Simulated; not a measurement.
# C₃H₉GaSSiSn: single points with varied inputs, part 2 of 2

Gaussian basis; the settings change from run to run. Earlier steps stand in the parts before.

## (6) PBE/def2-SVP

Options: charge +1, multiplicity 2, atoms shaken by 0.15 Å, finite nuclei, D3(BJ) dispersion.

in.yaml

```yaml
crystal:
  periodic: [false, false, false]
  atoms:
    - {symbol: C, position_ang: [-2.167139, 1.745298, 2.715124]}
    - {symbol: C, position_ang: [-1.221333, 2.036407, 2.022278]}
    - {symbol: S, position_ang: [-0.029662, 2.547452, 1.147987]}
    - {symbol: Sn, position_ang: [-0.380727, 0.762566, -0.589605]}
    - {symbol: Ga, position_ang: [1.949242, 0.767674, -1.816912]}
    - {symbol: C, position_ang: [-0.190743, -1.249940, 0.487939]}
    - {symbol: Si, position_ang: [0.857221, -1.874443, -0.451231]}
    - {symbol: H, position_ang: [-3.301588, 1.617950, 3.181739]}
    - {symbol: H, position_ang: [-1.833902, 1.401047, -1.480858]}
    - {symbol: H, position_ang: [1.775609, -0.167199, -3.300844]}
    - {symbol: H, position_ang: [3.368679, 1.258742, -0.958617]}
    - {symbol: H, position_ang: [-1.394138, -1.478865, 0.544155]}
    - {symbol: H, position_ang: [-0.210726, -0.828085, 1.595816]}
    - {symbol: H, position_ang: [1.597259, -3.179191, 0.278403]}
    - {symbol: H, position_ang: [2.111951, -1.083297, -0.912423]}
    - {symbol: H, position_ang: [0.186520, -2.550532, -1.664044]}
basis:
  gaussian: {orbitals: def2-SVP, nuclear_model: gaussian}
total_charge: 1
magnetization: {spin_polarized: true, initial_magnetization: 1}
hamiltonian: {xc: {name: PBE}, dispersion: d3bj}
output: {forces: true}
```

Run with:

```bash
$ dft run in.yaml --threads 2 --pin off --events-out ev --progress --plain --max-ram 22528MiB --backend cpu
```

Standard output, shortened:

```text
Functional definition: PBE
  name "PBE"
  cite "Perdew, Burke & Ernzerhof, Phys. Rev. Lett. 77, 3865 (1996) doi:10.1103/PhysRevLett.77.3865"
  parent pbe
[...]
2043 factors; their error is unknown
[...]
mean field -80129.87087122 eV, -2944.7184405399 hartree, gradient 1.3e-5 eV, S^2 0.754729; 8 other end points of the search recorded, 0 dependent functions left out
[...]
reference -80129.87092521 eV, -2944.7184425243 hartree; 55, 54 occupied and 126, 127 virtual orbitals, 2043 factors
Total energy: -80130.39133804 eV, -2944.7375673428 hartree
Atom 0 at    -2.167139     1.745298     2.715124 Å, force    -6.765076    -1.189312     3.506582 eV/Å
Atom 1 at    -1.221333     2.036407     2.022278 Å, force     0.175896    -0.237851     0.170824 eV/Å
Atom 2 at    -0.029662     2.547452     1.147987 Å, force     3.001150     1.582011    -1.853285 eV/Å
[...]
Atom 6 at     0.857221    -1.874443    -0.451231 Å, force     9.339407    -9.125027    -6.763993 eV/Å
Atom 7 at    -3.301588     1.617950     3.181739 Å, force     3.486418     0.233551    -1.187995 eV/Å
Atom 8 at    -1.833902     1.401047    -1.480858 Å, force     0.606474    -0.443501     0.540817 eV/Å
Atom 9 at     1.775609    -0.167199    -3.300844 Å, force     0.115353     1.130263     1.154583 eV/Å
Atom 10 at     3.368679     1.258742    -0.958617 Å, force    -1.359815    -0.239037    -0.877930 eV/Å
Atom 11 at    -1.394138    -1.478865     0.544155 Å, force     2.635288    -0.318969    -0.769194 eV/Å
Atom 12 at    -0.210726    -0.828085     1.595816 Å, force     1.074411    -0.876756    -1.666665 eV/Å
Atom 13 at     1.597259    -3.179191     0.278403 Å, force    -0.527496     1.455464    -0.824329 eV/Å
Atom 14 at     2.111951    -1.083297    -0.912423 Å, force    -0.280729     0.296681     0.111040 eV/Å
Atom 15 at     0.186520    -2.550532    -1.664044 Å, force     0.373279     0.696601     0.179343 eV/Å
Dipole moment:    -0.756174     0.211496     0.520474 e Å
```

Wall time 23 s (2 threads of AMD EPYC 7R13, shared host).

Largest force 17.791 eV/Å, ⟨S²⟩ 0.755.

## (7) HSE06/def2-SVPD

Options: charge +1, multiplicity 2, atoms shaken by 0.08 Å.

in.yaml

```yaml
crystal:
  periodic: [false, false, false]
  atoms:
    - {symbol: C, position_ang: [-2.488998, 1.856990, 2.500455]}
    - {symbol: C, position_ang: [-1.424734, 2.146088, 1.933530]}
    - {symbol: S, position_ang: [-0.188322, 2.583197, 1.288345]}
    - {symbol: Sn, position_ang: [-0.357256, 0.824427, -0.638643]}
    - {symbol: Ga, position_ang: [1.983637, 0.647123, -1.947396]}
    - {symbol: C, position_ang: [-0.377015, -0.929029, 0.447440]}
    - {symbol: Si, position_ang: [0.763397, -2.083542, -0.471688]}
    - {symbol: H, position_ang: [-3.500849, 1.619656, 3.072280]}
    - {symbol: H, position_ang: [-1.811027, 1.223395, -1.271495]}
    - {symbol: H, position_ang: [1.960915, -0.133089, -3.433733]}
    - {symbol: H, position_ang: [3.258546, 1.171047, -1.368903]}
    - {symbol: H, position_ang: [-1.489245, -1.495058, 0.558896]}
    - {symbol: H, position_ang: [-0.153878, -0.770516, 1.382950]}
    - {symbol: H, position_ang: [1.487312, -3.148559, 0.344973]}
    - {symbol: H, position_ang: [2.012439, -1.239178, -0.860042]}
    - {symbol: H, position_ang: [0.249936, -2.676030, -1.625310]}
basis:
  gaussian: {orbitals: def2-SVPD}
total_charge: 1
magnetization: {spin_polarized: true, initial_magnetization: 1}
hamiltonian: {xc: {name: HSE06}}
output: {forces: true}
```

The command is unchanged.

Standard output:

```text
Functional definition: HSE06
  name "HSE06"
  cite "Heyd, Scuseria & Ernzerhof, J. Chem. Phys. 118, 8207 (2003) doi:10.1063/1.1564060"
  cite "Krukau, Vydrov, Izmaylov & Scuseria, J. Chem. Phys. 125, 224106 (2006) doi:10.1063/1.2404663"
  cite "Heyd & Scuseria, J. Chem. Phys. 120, 7274 (2004) doi:10.1063/1.1668634"
  cite "Ernzerhof & Perdew, J. Chem. Phys. 109, 3313 (1998) doi:10.1063/1.476928"
  cite "Perdew, Burke & Ernzerhof, Phys. Rev. Lett. 77, 3865 (1996) doi:10.1103/PhysRevLett.77.3865"
  parent pbe
  parameter a = 0.25
  parameter omega = 0.11/bohr
  # The whole range is PBE's own exchange, as in plane waves. The composition of these papers is wPBEh.
  exchange = pbe_x - a*pbe_x_sr(omega) + a*exact_x_sr(omega)
  correlation = pbe_c
2587 factors; integrals over basis functions are off by at most 1.3e-3 eV
272 factors; integrals over basis functions are off by at most 4.8e-7 eV
mean field evaluation 1: about -80113.9403 eV, gradient 6.1e1 eV
mean field evaluation 2: about -79949.8606 eV, gradient 1.4e2 eV
mean field evaluation 4: about -80129.7079 eV, gradient 2.7e1 eV
mean field evaluation 8: about -80135.1589 eV, gradient 8.3e-1 eV
mean field evaluation 16: about -80135.2156 eV, gradient 1.6e-2 eV
mean field evaluation 32: about -80135.2157 eV, gradient 7.4e-5 eV
mean field -80135.21566001 eV, -2944.9148579054 hartree, gradient 2.2e-5 eV, S^2 0.767877; 4 other end points of the search recorded, 0 dependent functions left out
the calculation of the forces begins
reference -80135.21573598 eV, -2944.9148606970 hartree; 55, 54 occupied and 198, 199 virtual orbitals, 2587 factors
Total energy: -80135.21573598 eV, -2944.9148606970 hartree
Atom 0 at    -2.488998     1.856990     2.500455 Å, force    -3.550820    -0.927653     2.037262 eV/Å
Atom 1 at    -1.424734     2.146088     1.933530 Å, force    -7.423429    -2.253055     4.084490 eV/Å
Atom 2 at    -0.188322     2.583197     1.288345 Å, force     8.043489     2.845135    -4.149168 eV/Å
Atom 3 at    -0.357256     0.824427    -0.638643 Å, force     1.340996     0.705619    -1.279901 eV/Å
Atom 4 at     1.983637     0.647123    -1.947396 Å, force    -0.706685    -1.345527    -1.517988 eV/Å
Atom 5 at    -0.377015    -0.929029     0.447440 Å, force    -4.862513    -3.708288    -4.446957 eV/Å
Atom 6 at     0.763397    -2.083542    -0.471688 Å, force     2.259053    -0.039494     2.160765 eV/Å
Atom 7 at    -3.500849     1.619656     3.072280 Å, force     2.672821     0.603326    -1.520887 eV/Å
Atom 8 at    -1.811027     1.223395    -1.271495 Å, force    -1.152296     0.465491    -0.288951 eV/Å
Atom 9 at     1.960915    -0.133089    -3.433733 Å, force    -0.245089     0.709524     1.169000 eV/Å
Atom 10 at     3.258546     1.171047    -1.368903 Å, force     0.792211     0.499985     0.569153 eV/Å
Atom 11 at    -1.489245    -1.495058     0.558896 Å, force     2.722015     1.615515    -0.582718 eV/Å
Atom 12 at    -0.153878    -0.770516     1.382950 Å, force     1.902763     0.914654     5.824234 eV/Å
Atom 13 at     1.487312    -3.148559     0.344973 Å, force    -0.510621     0.378325    -0.120898 eV/Å
Atom 14 at     2.012439    -1.239178    -0.860042 Å, force    -0.338683     0.120031    -0.182500 eV/Å
Atom 15 at     0.249936    -2.676030    -1.625310 Å, force    -0.943213    -0.583589    -1.754936 eV/Å
Dipole moment:    -0.937347     0.219570     0.989302 e Å
```

Run time: 68 s. Hardware: 2 threads of AMD EPYC 7R13, shared host; peak memory 1.8 GiB.

Largest force 9.487 eV/Å, ⟨S²⟩ 0.768.

## (8) SPW92/def2-mTZVPP

Options: high accuracy.

in.yaml

```yaml
crystal:
  periodic: [false, false, false]
  atoms:
    - {symbol: C, position_ang: [-2.517425, 1.810735, 2.576280]}
    - {symbol: C, position_ang: [-1.532770, 2.137663, 1.959681]}
    - {symbol: S, position_ang: [-0.150819, 2.607353, 1.134491]}
    - {symbol: Sn, position_ang: [-0.340200, 0.945157, -0.655646]}
    - {symbol: Ga, position_ang: [1.957782, 0.581302, -1.890008]}
    - {symbol: C, position_ang: [-0.410035, -0.948644, 0.419968]}
    - {symbol: Si, position_ang: [0.816601, -2.037168, -0.429389]}
    - {symbol: H, position_ang: [-3.388349, 1.535432, 3.121441]}
    - {symbol: H, position_ang: [-1.854665, 1.253403, -1.386640]}
    - {symbol: H, position_ang: [1.959701, -0.038873, -3.329436]}
    - {symbol: H, position_ang: [3.253259, 1.132186, -1.203615]}
    - {symbol: H, position_ang: [-1.414590, -1.373819, 0.420454]}
    - {symbol: H, position_ang: [-0.124554, -0.724448, 1.450249]}
    - {symbol: H, position_ang: [1.433578, -3.132428, 0.363295]}
    - {symbol: H, position_ang: [2.020085, -1.177391, -0.839664]}
    - {symbol: H, position_ang: [0.292431, -2.570462, -1.711453]}
basis:
  gaussian: {orbitals: def2-mTZVPP}
hamiltonian: {xc: {name: SPW92}}
accuracy: high
output: {forces: true}
```

Launched as before.

Standard output, shortened:

```text
Functional definition: SPW92
  name "SPW92"
  cite "Dirac, Proc. Camb. Phil. Soc. 26, 376 (1930) doi:10.1017/S0305004100016108"
  cite "Slater, Phys. Rev. 81, 385 (1951) doi:10.1103/PhysRev.81.385"
  cite "Perdew & Wang, Phys. Rev. B 45, 13244 (1992) doi:10.1103/PhysRevB.45.13244"
[...]
4824 factors; integrals over basis functions are off by at most 5.3e-8 eV
[...]
mean field -79988.66709347 eV, -2939.5292974192 hartree, gradient 2.0e-8 eV, S^2 0.000000; 0 other end points of the search recorded, 0 dependent functions left out
[...]
reference -79988.66709924 eV, -2939.5292976311 hartree; 55, 55 occupied and 173, 173 virtual orbitals, 4824 factors
Total energy: -79988.66709924 eV, -2939.5292976311 hartree
Atom 0 at    -2.517425     1.810735     2.576280 Å, force    -0.359212    -0.138917     0.229697 eV/Å
[...]
Atom 6 at     0.816601    -2.037168    -0.429389 Å, force    -0.192941     0.209912     0.057397 eV/Å
Atom 7 at    -3.388349     1.535432     3.121441 Å, force    -0.324189    -0.094335     0.206650 eV/Å
Atom 8 at    -1.854665     1.253403    -1.386640 Å, force    -0.084749     0.022313    -0.010050 eV/Å
Atom 9 at     1.959701    -0.038873    -3.329436 Å, force    -0.014500     0.013316     0.063508 eV/Å
Atom 10 at     3.253259     1.132186    -1.203615 Å, force    -0.053157    -0.029404    -0.017733 eV/Å
Atom 11 at    -1.414590    -1.373819     0.420454 Å, force    -0.328194    -0.124717     0.004590 eV/Å
Atom 12 at    -0.124554    -0.724448     1.450249 Å, force     0.078488     0.093991     0.345244 eV/Å
Atom 13 at     1.433578    -3.132428     0.363295 Å, force     0.088750    -0.131716     0.099435 eV/Å
Atom 14 at     2.020085    -1.177391    -0.839664 Å, force     0.145973     0.220292    -0.118947 eV/Å
Atom 15 at     0.292431    -2.570462    -1.711453 Å, force    -0.048348    -0.057288    -0.150473 eV/Å
Dipole moment:    -0.023114    -0.566778    -0.213151 e Å
```

Wall time 23 s (2 threads of AMD EPYC 7R13, shared host); peak memory 1.5 GiB.

Largest force 0.820 eV/Å, dipole 2.91 D.

## (9) All runs side by side

```
              level  charge  multiplicity              geometry  functions  energy (eV)  time
 PBEsol/def2-mTZVPP       0             3                shaken        228   -80063.088  88 s
         B97/STO-3G       0             1                shaken         87  -235794.468  17 s
revPBE0/def2-mTZVPP       0             1  shaken, point charge        228   -80170.136   7 s
   RPBE/def2-mTZVPP       0             1                shaken        228   -80175.213  22 s
       PBE/def2-SVP       1             2                shaken        181   -80130.391  23 s
    HSE06/def2-SVPD       1             2                shaken        253   -80135.216  68 s
  SPW92/def2-mTZVPP       0             1               relaxed        228   -79988.667  23 s
```

## (10) Outcome

This closing draws on all 2 parts.

| quantity | value |
| --- | --- |
| runs | 7 |
| quickest | revPBE0/def2-mTZVPP, 7 s |
| slowest | PBEsol/def2-mTZVPP, 88 s |

In words: The runs differ in state or geometry as well as level, so their energies can't be set against each other. PBEsol/def2-mTZVPP took 12 times as long as revPBE0/def2-mTZVPP. The jobs differ in tasks and options as well as level. At the PBE0-D4/def2-TZVP geometry and in the same state, runs without warnings or point charges leave forces up to 0.82 eV/Å (SPW92/def2-mTZVPP).
